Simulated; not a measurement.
Molecular dynamics of TaAgO$_{3}$

Input file:

```yaml
accuracy: low
crystal:
  lattice:
    - [-2.76405, -1.595825, 9.143933]
    - [2.76405, -1.595825, 9.143933]
    - [0.0, 3.19165, 9.143933]
  atoms:
    - { symbol: Ta, position: [0.0, 0.0, 0.0] }
    - { symbol: Ta, position: [0.25, 0.25, 0.25] }
    - { symbol: Ag, position: [0.1246, 0.1246, 0.1246] }
    - { symbol: Ag, position: [0.3746, 0.3746, 0.3746] }
    - { symbol: O, position: [0.0657, 0.1756, 0.6352] }
    - { symbol: O, position: [0.6352, 0.0657, 0.1756] }
    - { symbol: O, position: [0.1756, 0.6352, 0.0657] }
    - { symbol: O, position: [0.8852, 0.4256, 0.3157] }
    - { symbol: O, position: [0.4256, 0.3157, 0.8852] }
    - { symbol: O, position: [0.3157, 0.8852, 0.4256] }
    - { symbol: Ta, position: [0.5, 0.5, 0.5] }
    - { symbol: Ta, position: [0.75, 0.75, 0.75] }
    - { symbol: Ag, position: [0.6246, 0.6246, 0.6246] }
    - { symbol: Ag, position: [0.8746, 0.8746, 0.8746] }
    - { symbol: O, position: [0.5657, 0.6756, 0.1352] }
    - { symbol: O, position: [0.1352, 0.5657, 0.6756] }
    - { symbol: O, position: [0.6756, 0.1352, 0.5657] }
    - { symbol: O, position: [0.3852, 0.9256, 0.8157] }
    - { symbol: O, position: [0.9256, 0.8157, 0.3852] }
    - { symbol: O, position: [0.8157, 0.3852, 0.9256] }
basis:
  ecutwfc: 420.0
kpoints:
  mp_grid: { grid: [2, 2, 2] }
hamiltonian:
  xc: pbe
scf:
  occupations: { method: fermi_dirac, width: 0.36 }
  lower_state_search: "off"
md:
  timestep: 1
  n_steps: 480
  ensemble: nvt_langevin
  temperature: 300.0
  initial_velocities: maxwell_boltzmann
  seed: 199510
  friction: 0.02
  temperature_schedule: [{ n_steps: 480, end_temperature: 4200.0 }]
```

Command:

```bash
$ dft run input.yaml --threads 2 --pin off --max-ram 5120MiB --backend cpu --events-out ev --progress --plain --runs-dir out
```

It starts from an unrelaxed structure (largest force component 0.77 eV/Å).

Output, in part (step lines):

```
md step     0: t =     0.00 fs  T =   285.0 K (target 300.0 K)  F+E_penalty+E_count = -76909.95800193 eV  E_kin = 0.736782 eV  (7 SCF iters)
md step     1: t =     1.00 fs  T =   275.8 K (target 304.1 K)  F+E_penalty+E_count = -76909.96528851 eV  E_kin = 0.713096 eV  (6 SCF iters)
md step     2: t =     2.00 fs  T =   287.4 K (target 312.2 K)  F+E_penalty+E_count = -76909.97391194 eV  E_kin = 0.743003 eV  (6 SCF iters)
md step     3: t =     3.00 fs  T =   290.9 K (target 320.3 K)  F+E_penalty+E_count = -76909.98236713 eV  E_kin = 0.751995 eV  (6 SCF iters)
md step     4: t =     4.00 fs  T =   283.1 K (target 328.4 K)  F+E_penalty+E_count = -76909.98796864 eV  E_kin = 0.731762 eV  (6 SCF iters)
md step     5: t =     5.00 fs  T =   281.9 K (target 336.6 K)  F+E_penalty+E_count = -76909.98991429 eV  E_kin = 0.728701 eV  (4 SCF iters)
md step     6: t =     6.00 fs  T =   280.0 K (target 344.7 K)  F+E_penalty+E_count = -76909.99215732 eV  E_kin = 0.723934 eV  (4 SCF iters)
md step     7: t =     7.00 fs  T =   264.9 K (target 352.8 K)  F+E_penalty+E_count = -76909.99480459 eV  E_kin = 0.684873 eV  (4 SCF iters)
[... lines left out ...]
md step   479: t =   479.00 fs  T =  3435.4 K (target 4187.8 K)  F+E_penalty+E_count = -76902.10654374 eV  E_kin = 8.881183 eV  (6 SCF iters)
md step   480: t =   480.00 fs  T =  3265.6 K (target 4195.9 K)  F+E_penalty+E_count = -76902.02322042 eV  E_kin = 8.442192 eV  (7 SCF iters)
```

The steps, from the saved trajectory:

```json
{"time (fs)": "0.0", "T (K)": "285", "potential energy less start (eV)": "0.000"}
{"time (fs)": "16.0", "T (K)": "279", "potential energy less start (eV)": "0.017"}
{"time (fs)": "32.0", "T (K)": "265", "potential energy less start (eV)": "0.256"}
{"time (fs)": "48.0", "T (K)": "423", "potential energy less start (eV)": "0.255"}
{"time (fs)": "64.0", "T (K)": "522", "potential energy less start (eV)": "0.593"}
{"time (fs)": "80.0", "T (K)": "898", "potential energy less start (eV)": "0.680"}
{"time (fs)": "96.0", "T (K)": "887", "potential energy less start (eV)": "1.207"}
{"time (fs)": "112.0", "T (K)": "1031", "potential energy less start (eV)": "1.604"}
{"time (fs)": "128.0", "T (K)": "1134", "potential energy less start (eV)": "1.539"}
{"time (fs)": "144.0", "T (K)": "1253", "potential energy less start (eV)": "2.515"}
{"time (fs)": "160.0", "T (K)": "1356", "potential energy less start (eV)": "3.074"}
{"time (fs)": "176.0", "T (K)": "1193", "potential energy less start (eV)": "3.750"}
{"time (fs)": "192.0", "T (K)": "1926", "potential energy less start (eV)": "3.314"}
{"time (fs)": "208.0", "T (K)": "2006", "potential energy less start (eV)": "2.647"}
{"time (fs)": "224.0", "T (K)": "1900", "potential energy less start (eV)": "3.757"}
{"time (fs)": "240.0", "T (K)": "1839", "potential energy less start (eV)": "3.588"}
{"time (fs)": "256.0", "T (K)": "1795", "potential energy less start (eV)": "3.895"}
{"time (fs)": "272.0", "T (K)": "1776", "potential energy less start (eV)": "4.786"}
{"time (fs)": "288.0", "T (K)": "2031", "potential energy less start (eV)": "5.156"}
{"time (fs)": "304.0", "T (K)": "2786", "potential energy less start (eV)": "4.801"}
{"time (fs)": "320.0", "T (K)": "2964", "potential energy less start (eV)": "5.879"}
{"time (fs)": "336.0", "T (K)": "3073", "potential energy less start (eV)": "5.300"}
{"time (fs)": "352.0", "T (K)": "2528", "potential energy less start (eV)": "5.844"}
{"time (fs)": "368.0", "T (K)": "2001", "potential energy less start (eV)": "7.470"}
{"time (fs)": "384.0", "T (K)": "2908", "potential energy less start (eV)": "5.781"}
{"time (fs)": "400.0", "T (K)": "4467", "potential energy less start (eV)": "5.395"}
{"time (fs)": "416.0", "T (K)": "3970", "potential energy less start (eV)": "9.486"}
{"time (fs)": "432.0", "T (K)": "4001", "potential energy less start (eV)": "8.847"}
{"time (fs)": "448.0", "T (K)": "4432", "potential energy less start (eV)": "8.166"}
{"time (fs)": "464.0", "T (K)": "4188", "potential energy less start (eV)": "7.787"}
{"time (fs)": "480.0", "T (K)": "3266", "potential energy less start (eV)": "7.935"}
```

The run went to its last step. The schedule's set-point averaged 3225 K over the second half and the system 2987 K. A run of 0.48 ps of so small a system gives no equilibrium averages. Limits of this set-up: coarse k mesh, low accuracy level.

Mean squared displacements from the first frame to the last, about the centre of mass: Ta 0.10 Å², Ag 0.14 Å², O 0.21 Å².

Last frame:

```xyz
20
Lattice="-2.7641 -1.5958 9.1439 2.7641 -1.5958 9.1439 0.0000 3.1917 9.1439" Properties=species:S:1:pos:R:3
Ta 0.113 -0.045 0.340
Ta -0.355 0.199 6.987
Ag -0.264 0.322 3.919
Ag 0.031 -0.059 10.268
O 0.373 1.376 8.468
O -1.539 -0.391 8.541
O 1.336 -0.745 7.980
O -1.848 -0.679 14.721
O -0.451 1.764 15.648
O 1.008 -0.679 15.317
Ta 0.040 0.371 14.104
Ta 0.298 0.150 20.702
Ag 0.034 -0.094 17.580
Ag -0.307 -0.042 24.652
O 0.002 -1.717 12.935
O 1.492 0.771 12.827
O -1.416 0.478 12.653
O 1.445 0.583 19.346
O -0.002 -1.496 19.791
O -0.905 0.970 19.518
```

Run time: 20 min on 2 threads of Intel(R) Xeon(R) 6975P-C (Granite Rapids) (shared host), peak memory 1.1 GiB.
